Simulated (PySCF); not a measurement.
**C3H10OSi: NMR shifts at several levels of theory**

How much do the NMR shifts of C3H10OSi (`C[Si](C)(C)O`) depend on the level of theory, and what does each level cost?

Programs: PySCF 2.14.0, with density-fitted response routines of our own. Each step states its level of theory. These are calculated values for one molecule in the gas phase, unless marked as measured. Atoms are numbered from 0 throughout.

**What was measured.**

C. Corminboeuf, T. Heine, J. Weber, Chem. Phys. Lett. 357 (2002) 1 reports, for a solution: 29Si shift of Si1 against TMS 14.84 ppm.

How close the calculation comes is told below.

## 1. The molecule as given

15 atoms, charge 0, multiplicity 1; geometry from: GFN2-xTB. The atoms were then displaced at random by about 0.03 Å, so the start is not that level's minimum.

Bonds of the start (Å): C0–Si1 1.85, Si1–C2 1.91, Si1–C3 2.01, Si1–O4 1.62, C0–H5 1.05, C0–H6 1.14, C0–H7 1.12, C2–H8 1.13, C2–H9 1.08, C2–H10 1.03, C3–H11 1.01, C3–H12 1.07, C3–H13 1.11, O4–H14 0.96.

## 2. Geometry optimisation at PBE0-D3(BJ)/def2-SVP

The job: settings as JSON, then the geometry in Å.

```
{"job": {"xc": "PBE0", "basis": "def2-SVP", "d3": "d3bj", "grid": 1, "shake": 0.03, "kind": "geom"}, "charge": 0, "multiplicity": 1}
C     -0.262050     1.353550    -1.052220
Si    -0.235670    -0.003640     0.198180
C     -0.719940    -1.665780    -0.611170
C      1.631900    -0.009410     0.951630
O     -1.363670     0.169400     1.341090
H      0.386610     1.319740    -1.872450
H     -0.099620     2.389120    -0.602640
H     -1.262980     1.494760    -1.533110
H     -0.681410    -2.434100     0.214950
H      0.052130    -1.944300    -1.318160
H     -1.665990    -1.632950    -1.023720
H      2.298090    -0.299070     0.250840
H      1.732190     0.988590     1.322840
H      1.542400    -0.716590     1.803870
H     -1.393580     0.930540     1.930250
```

The run is started by

```console
OMP_NUM_THREADS=1 python probes_run.py task.json out
```

This one command runs all jobs of the session in turn.

Output:

```text
step   0  E = -484.52653034  max force = 0.106935
step   1  E = -484.55262333  max force = 0.022102
step   2  E = -484.55504387  max force = 0.004221
step   3  E = -484.55536852  max force = 0.001351
step   4  E = -484.55542436  max force = 0.001132
step   5  E = -484.55544916  max force = 0.000382
step   6  E = -484.55545898  max force = 0.000474
step   7  E = -484.55547584  max force = 0.000526
step   8  E = -484.55549196  max force = 0.000529
step   9  E = -484.55550557  max force = 0.000442
optimisation converged
```

Wall time 82 s (1 thread of Arm Neoverse N1, shared host); peak memory 0.49 GiB.

Along the way:

```csv
step,energy from step 0 (eV),largest force component (eV/Å)
0,0.0000,5.4988
1,-0.7100,1.1365
2,-0.7759,0.2171
3,-0.7847,0.0695
4,-0.7862,0.0582
5,-0.7869,0.0196
6,-0.7872,0.0244
7,-0.7876,0.0270
8,-0.7881,0.0272
9,-0.7885,0.0227
```

Close pairs (by a distance rule), those that changed most:

```csv
bond,before (Å),after (Å),change (Å)
Si1–C3,2.014,1.878,-0.136
C3–H11,1.009,1.103,+0.093
C2–H10,1.033,1.101,+0.069
Si1–O4,1.615,1.680,+0.065
C0–H5,1.046,1.102,+0.056
Si1–C2,1.911,1.868,-0.044
C0–H6,1.141,1.102,-0.038
C0–Si1,1.846,1.878,+0.033
```

The next job starts from the end point, and lists it.

```csv
at the end point,value
point group (found at 0.08 Å tolerance),Cs
"rotational constants (GHz, main isotopes)","3.339, 3.300, 3.120"
dipole moment (D),1.37
```

## 3. NMR shieldings: WP04/pcSseg-1

The job: settings as JSON, then the geometry in Å.

```
{"job": {"kind": "nmr", "xc": "WP04", "basis": "pcSseg-1", "pop": false}, "charge": 0, "multiplicity": 1}
C     -0.297696     1.368963    -1.090537
Si    -0.221670     0.015043     0.208991
C     -0.681514    -1.637014    -0.530620
C      1.500981    -0.045784     0.954840
O     -1.369847     0.293058     1.403595
H      0.423874     1.181158    -1.902667
H     -0.063708     2.358604    -0.665298
H     -1.302747     1.426063    -1.537716
H     -0.658498    -2.428610     0.234245
H      0.016250    -1.918959    -1.334853
H     -1.698067    -1.605246    -0.953454
H      2.252908    -0.263019     0.178121
H      1.777720     0.910050     1.428298
H      1.568279    -0.834163     1.720937
H     -1.287853     1.119716     1.886299
```

Level: GIAO WP04/pcSseg-1 NMR shielding, non-relativistic, gas phase.

Output:

```text
coarse grid: 12168 points
cycle   1  E = -492.7469348941  dE =  2.085e-01  |g| = 1.248e+00  |ddm| = 3.372e+00
cycle   2  E = -492.3179250039  dE =  4.290e-01  |g| = 1.886e+00  |ddm| = 2.662e+00
cycle   3  E = -493.0388672686  dE = -7.209e-01  |g| = 2.794e-01  |ddm| = 2.077e+00
cycle   4  E = -493.0541034003  dE = -1.524e-02  |g| = 7.472e-02  |ddm| = 2.529e-01
cycle   5  E = -493.0554310009  dE = -1.328e-03  |g| = 5.961e-03  |ddm| = 5.375e-02
cycle   6  E = -493.0554352895  dE = -4.289e-06  |g| = 1.392e-03  |ddm| = 5.234e-03
final grid: 110480 points
cycle   7  E = -493.1095086618  dE = -3.414e-05  |g| = 8.495e-03  |ddm| = 2.142e-02
cycle   8  E = -493.1094942654  dE =  1.440e-05  |g| = 1.159e-02  |ddm| = 1.540e-02
cycle   9  E = -493.1095260734  dE = -3.181e-05  |g| = 1.434e-03  |ddm| = 9.017e-03
cycle  10  E = -493.1095264286  dE = -3.552e-07  |g| = 2.153e-04  |ddm| = 1.177e-03
cycle  11  E = -493.1095264356  dE = -6.992e-09  |g| = 5.397e-05  |ddm| = 1.697e-04
cycle  12  E = -493.1095264361  dE = -5.026e-10  |g| = 1.224e-05  |ddm| = 6.276e-05
converged SCF energy = -493.1095264361

GIAO shielding tensors (ppm)
atom      isotropic    diamagn.    paramagn.     s11        s22        s33       span
  0 C      170.704     257.309     -86.605    164.156    169.999    177.958     13.802
  1 Si     326.817     883.071    -556.253    313.013    320.002    347.437     34.423
  2 C      172.944     256.199     -83.254    166.983    173.193    178.658     11.674
  3 C      170.642     257.368     -86.726    164.178    169.964    177.783     13.604
  4 O      285.829     391.635    -105.806    273.393    275.094    309.001     35.608
  5 H       31.669      32.630      -0.961     28.188     29.373     37.446      9.258
  6 H       31.572      31.952      -0.380     28.029     29.340     37.347      9.318
  7 H       31.334      31.476      -0.141     27.613     29.082     37.307      9.695
  8 H       31.274      30.980       0.294     27.483     28.931     37.407      9.924
  9 H       31.803      32.204      -0.401     28.244     29.527     37.637      9.393
 10 H       31.265      30.983       0.283     27.466     28.937     37.394      9.928
 11 H       31.674      32.642      -0.968     28.197     29.410     37.414      9.218
 12 H       31.561      31.931      -0.370     28.008     29.329     37.345      9.337
 13 H       31.327      31.458      -0.131     27.601     29.083     37.298      9.697
 14 H       31.080      32.265      -1.185     23.417     26.228     43.595     20.177
```

It took 18 s on 1 thread of Arm Neoverse N1, shared host; peak memory 0.72 GiB.

Shifts follow as δ = σ(reference) − σ, with reference shieldings (ppm) from runs at the same level and on the same kind of geometry: 1H TMS 31.56, 13C TMS 172.4, 29Si TMS 338.7, 17O H2O 317.5. The references are single molecules in the gas phase, so shifts against H2O, NH3, PH3, H3PO4 or CFCl3 are not on the usual liquid scales and can be off by tens of ppm. Atoms listed in one row are averaged.

```csv
atoms,environment,σ (ppm),δ (ppm),measured
"C0, C2, C3",methyl carbon bonded to Si,171.4,1.0,–
H14,hydrogen on an oxygen bonded to Si,31.08,0.48,–
"H5, H6, H7, H8, H9 and 4 more",hydrogen on a methyl carbon bonded to Si,31.50,0.07,–
Si1,"silicon bonded to 3 C, O",326.8,11.9,14.8
O4,"oxygen bonded to Si, H",285.8,31.7,–
```

Measured values: solution, alcohol/water; C. Corminboeuf, T. Heine, J. Weber, Chem. Phys. Lett. 357 (2002) 1, against TMS.

## 4. Nuclear shieldings: B97-2/pcSseg-1

Same as in step 3 but for these lines:

```diff
@@ -1,2 +1,2 @@
-{"job": {"kind": "nmr", "xc": "WP04", "basis": "pcSseg-1", "pop": false}, "charge": 0, "multiplicity": 1}
+{"job": {"kind": "nmr", "xc": "B97-2", "basis": "pcSseg-1", "pop": false}, "charge": 0, "multiplicity": 1}
 C     -0.297696     1.368963    -1.090537
```

Method: GIAO B97-2/pcSseg-1 NMR shielding, non-relativistic, gas phase.

Output:

```text
coarse grid: 12168 points
cycle   1  E = -484.8658738012  dE =  1.676e-01  |g| = 8.488e-01  |ddm| = 3.259e+00
cycle   2  E = -484.7251259593  dE =  1.407e-01  |g| = 1.206e+00  |ddm| = 1.790e+00
cycle   3  E = -485.0093538191  dE = -2.842e-01  |g| = 1.445e-01  |ddm| = 1.258e+00
cycle   4  E = -485.0137966934  dE = -4.443e-03  |g| = 2.779e-02  |ddm| = 1.330e-01
cycle   5  E = -485.0139808944  dE = -1.842e-04  |g| = 3.276e-03  |ddm| = 2.250e-02
cycle   6  E = -485.0139829908  dE = -2.096e-06  |g| = 9.412e-04  |ddm| = 4.183e-03
final grid: 110480 points
cycle   7  E = -485.0479062710  dE = -3.626e-05  |g| = 4.263e-03  |ddm| = 1.679e-02
cycle   8  E = -485.0479039902  dE =  2.281e-06  |g| = 5.152e-03  |ddm| = 6.486e-03
cycle   9  E = -485.0479083890  dE = -4.399e-06  |g| = 9.494e-04  |ddm| = 4.429e-03
cycle  10  E = -485.0479085315  dE = -1.426e-07  |g| = 9.755e-05  |ddm| = 7.552e-04
cycle  11  E = -485.0479085336  dE = -2.024e-09  |g| = 3.677e-05  |ddm| = 1.587e-04
cycle  12  E = -485.0479085339  dE = -3.587e-10  |g| = 6.797e-06  |ddm| = 3.849e-05
converged SCF energy = -485.0479085339

GIAO shielding tensors (ppm)
atom      isotropic    diamagn.    paramagn.     s11        s22        s33       span
  0 C      181.782     256.677     -74.895    174.688    180.963    189.694     15.006
  1 Si     338.107     880.440    -542.333    320.792    328.940    364.588     43.796
  2 C      184.208     255.601     -71.394    177.750    184.229    190.644     12.894
  3 C      181.720     256.742     -75.023    174.703    180.938    189.519     14.816
  4 O      290.156     388.937     -98.782    279.428    283.374    307.665     28.237
  5 H       31.492      32.060      -0.568     27.733     29.042     37.702      9.968
  6 H       31.396      31.576      -0.180     27.593     29.003     37.593     10.000
  7 H       31.160      31.146       0.014     27.161     28.727     37.592     10.431
  8 H       31.082      30.658       0.424     27.005     28.546     37.694     10.689
  9 H       31.626      31.631      -0.005     27.792     29.192     37.894     10.102
 10 H       31.074      30.658       0.416     26.988     28.552     37.681     10.693
 11 H       31.498      32.071      -0.573     27.744     29.083     37.666      9.923
 12 H       31.386      31.558      -0.172     27.572     28.992     37.592     10.020
 13 H       31.153      31.133       0.020     27.148     28.728     37.581     10.433
 14 H       30.993      31.919      -0.926     23.162     26.059     43.756     20.594
```

Wall time 18 s (1 thread of Arm Neoverse N1, shared host); peak memory 0.72 GiB.

Key values: δ C0 1.1, Si1 19.3, O4 41.5, H14 0.38, H5 0.06 ppm (means over like atoms).

## 5. Nuclear shieldings: BHandHLYP/pcSseg-1

Same as in step 4 but for these lines:

```diff
@@ -1,2 +1,2 @@
-{"job": {"kind": "nmr", "xc": "B97-2", "basis": "pcSseg-1", "pop": false}, "charge": 0, "multiplicity": 1}
+{"job": {"kind": "nmr", "xc": "BHandHLYP", "basis": "pcSseg-1", "pop": false}, "charge": 0, "multiplicity": 1}
 C     -0.297696     1.368963    -1.090537
```

Method: GIAO BHandHLYP/pcSseg-1 NMR shielding, non-relativistic, gas phase.

Output:

```text
coarse grid: 12168 points
cycle   1  E = -484.8515712492  dE =  2.248e-01  |g| = 7.134e-01  |ddm| = 3.180e+00
cycle   2  E = -484.8468619286  dE =  4.709e-03  |g| = 7.694e-01  |ddm| = 1.131e+00
cycle   3  E = -484.9524295472  dE = -1.056e-01  |g| = 7.512e-02  |ddm| = 6.619e-01
cycle   4  E = -484.9534259882  dE = -9.964e-04  |g| = 2.831e-02  |ddm| = 7.049e-02
cycle   5  E = -484.9536241375  dE = -1.981e-04  |g| = 2.652e-03  |ddm| = 2.403e-02
cycle   6  E = -484.9536257112  dE = -1.574e-06  |g| = 3.228e-04  |ddm| = 2.741e-03
final grid: 110480 points
cycle   7  E = -484.9832742273  dE = -1.072e-05  |g| = 2.877e-03  |ddm| = 8.910e-03
cycle   8  E = -484.9832749479  dE = -7.206e-07  |g| = 2.351e-03  |ddm| = 4.209e-03
cycle   9  E = -484.9832763314  dE = -1.384e-06  |g| = 9.637e-05  |ddm| = 1.790e-03
cycle  10  E = -484.9832763334  dE = -2.018e-09  |g| = 5.814e-05  |ddm| = 1.286e-04
cycle  11  E = -484.9832763340  dE = -5.437e-10  |g| = 2.102e-05  |ddm| = 6.401e-05
converged SCF energy = -484.9832763340

GIAO shielding tensors (ppm)
atom      isotropic    diamagn.    paramagn.     s11        s22        s33       span
  0 C      182.128     256.144     -74.016    174.980    181.365    190.039     15.059
  1 Si     340.790     878.728    -537.938    326.094    332.896    363.380     37.286
  2 C      184.407     255.081     -70.675    177.934    184.482    190.804     12.871
  3 C      182.066     256.210     -74.144    174.986    181.341    189.871     14.884
  4 O      293.900     389.737     -95.837    282.817    285.892    312.992     30.175
  5 H       31.568      32.046      -0.478     27.747     29.056     37.903     10.156
  6 H       31.470      31.556      -0.086     27.560     29.004     37.845     10.285
  7 H       31.217      31.117       0.100     27.105     28.718     37.829     10.724
  8 H       31.139      30.650       0.490     26.963     28.553     37.902     10.939
  9 H       31.700      31.645       0.055     27.792     29.195     38.113     10.320
 10 H       31.131      30.650       0.481     26.946     28.560     37.887     10.941
 11 H       31.574      32.057      -0.483     27.758     29.098     37.868     10.110
 12 H       31.458      31.536      -0.078     27.539     28.992     37.844     10.305
 13 H       31.210      31.103       0.106     27.093     28.718     37.819     10.727
 14 H       30.830      31.786      -0.956     22.813     25.697     43.980     21.167
```

It took 17 s on 1 thread of Arm Neoverse N1, shared host; peak memory 0.72 GiB.

In short: δ C0 1.1, Si1 17.6, O4 40.9, H14 0.61, H5 0.06 ppm (means over like atoms).

## 6. Shielding tensors: CAM-B3LYP/pcSseg-1

Same as in step 5 but for these lines:

```diff
@@ -1,2 +1,2 @@
-{"job": {"kind": "nmr", "xc": "BHandHLYP", "basis": "pcSseg-1", "pop": false}, "charge": 0, "multiplicity": 1}
+{"job": {"kind": "nmr", "xc": "CAM-B3LYP", "basis": "pcSseg-1", "pop": false}, "charge": 0, "multiplicity": 1}
 C     -0.297696     1.368963    -1.090537
```

Level: GIAO CAM-B3LYP/pcSseg-1 NMR shielding, non-relativistic, gas phase.

Output:

```text
coarse grid: 12168 points
cycle   1  E = -484.8491095705  dE =  2.449e-01  |g| = 7.861e-01  |ddm| = 3.188e+00
cycle   2  E = -484.8089548175  dE =  4.015e-02  |g| = 9.511e-01  |ddm| = 1.326e+00
cycle   3  E = -484.9668560670  dE = -1.579e-01  |g| = 9.331e-02  |ddm| = 8.055e-01
cycle   4  E = -484.9685183808  dE = -1.662e-03  |g| = 2.723e-02  |ddm| = 8.088e-02
cycle   5  E = -484.9686979999  dE = -1.796e-04  |g| = 2.843e-03  |ddm| = 2.354e-02
cycle   6  E = -484.9686998941  dE = -1.894e-06  |g| = 3.772e-04  |ddm| = 3.329e-03
final grid: 110480 points
cycle   7  E = -485.0149531389  dE = -1.807e-05  |g| = 3.611e-03  |ddm| = 1.011e-02
cycle   8  E = -485.0149539067  dE = -7.678e-07  |g| = 3.186e-03  |ddm| = 5.068e-03
cycle   9  E = -485.0149563875  dE = -2.481e-06  |g| = 1.826e-04  |ddm| = 2.269e-03
cycle  10  E = -485.0149563905  dE = -3.033e-09  |g| = 1.417e-04  |ddm| = 2.085e-04
cycle  11  E = -485.0149563938  dE = -3.277e-09  |g| = 2.848e-05  |ddm| = 1.229e-04
cycle  12  E = -485.0149563939  dE = -1.285e-10  |g| = 3.467e-06  |ddm| = 2.256e-05
converged SCF energy = -485.0149563939

GIAO shielding tensors (ppm)
atom      isotropic    diamagn.    paramagn.     s11        s22        s33       span
  0 C      180.346     255.728     -75.382    172.600    179.234    189.205     16.605
  1 Si     322.673     879.703    -557.030    304.983    312.531    350.504     45.521
  2 C      182.838     254.653     -71.815    175.790    182.655    190.069     14.279
  3 C      180.276     255.797     -75.521    172.597    179.205    189.028     16.431
  4 O      290.977     388.836     -97.860    281.172    284.545    307.213     26.041
  5 H       31.445      31.910      -0.465     27.708     28.995     37.631      9.924
  6 H       31.360      31.428      -0.068     27.560     28.965     37.556      9.996
  7 H       31.116      30.996       0.120     27.112     28.678     37.556     10.444
  8 H       31.032      30.532       0.500     26.952     28.506     37.637     10.686
  9 H       31.576      31.500       0.077     27.763     29.125     37.841     10.078
 10 H       31.023      30.532       0.491     26.934     28.512     37.624     10.689
 11 H       31.450      31.921      -0.471     27.719     29.036     37.595      9.877
 12 H       31.349      31.411      -0.061     27.540     28.954     37.555     10.015
 13 H       31.108      30.983       0.125     27.100     28.679     37.545     10.445
 14 H       30.784      31.709      -0.925     22.955     25.860     43.537     20.583
```

Run time: 24 s. Hardware: 1 thread of Arm Neoverse N1, shared host; peak memory 0.7 GiB.

This run: δ C0 1.3, Si1 20.7, O4 47.6, H14 0.54, H5 0.05 ppm (means over like atoms).

(Part 1 of 3 ends here.)
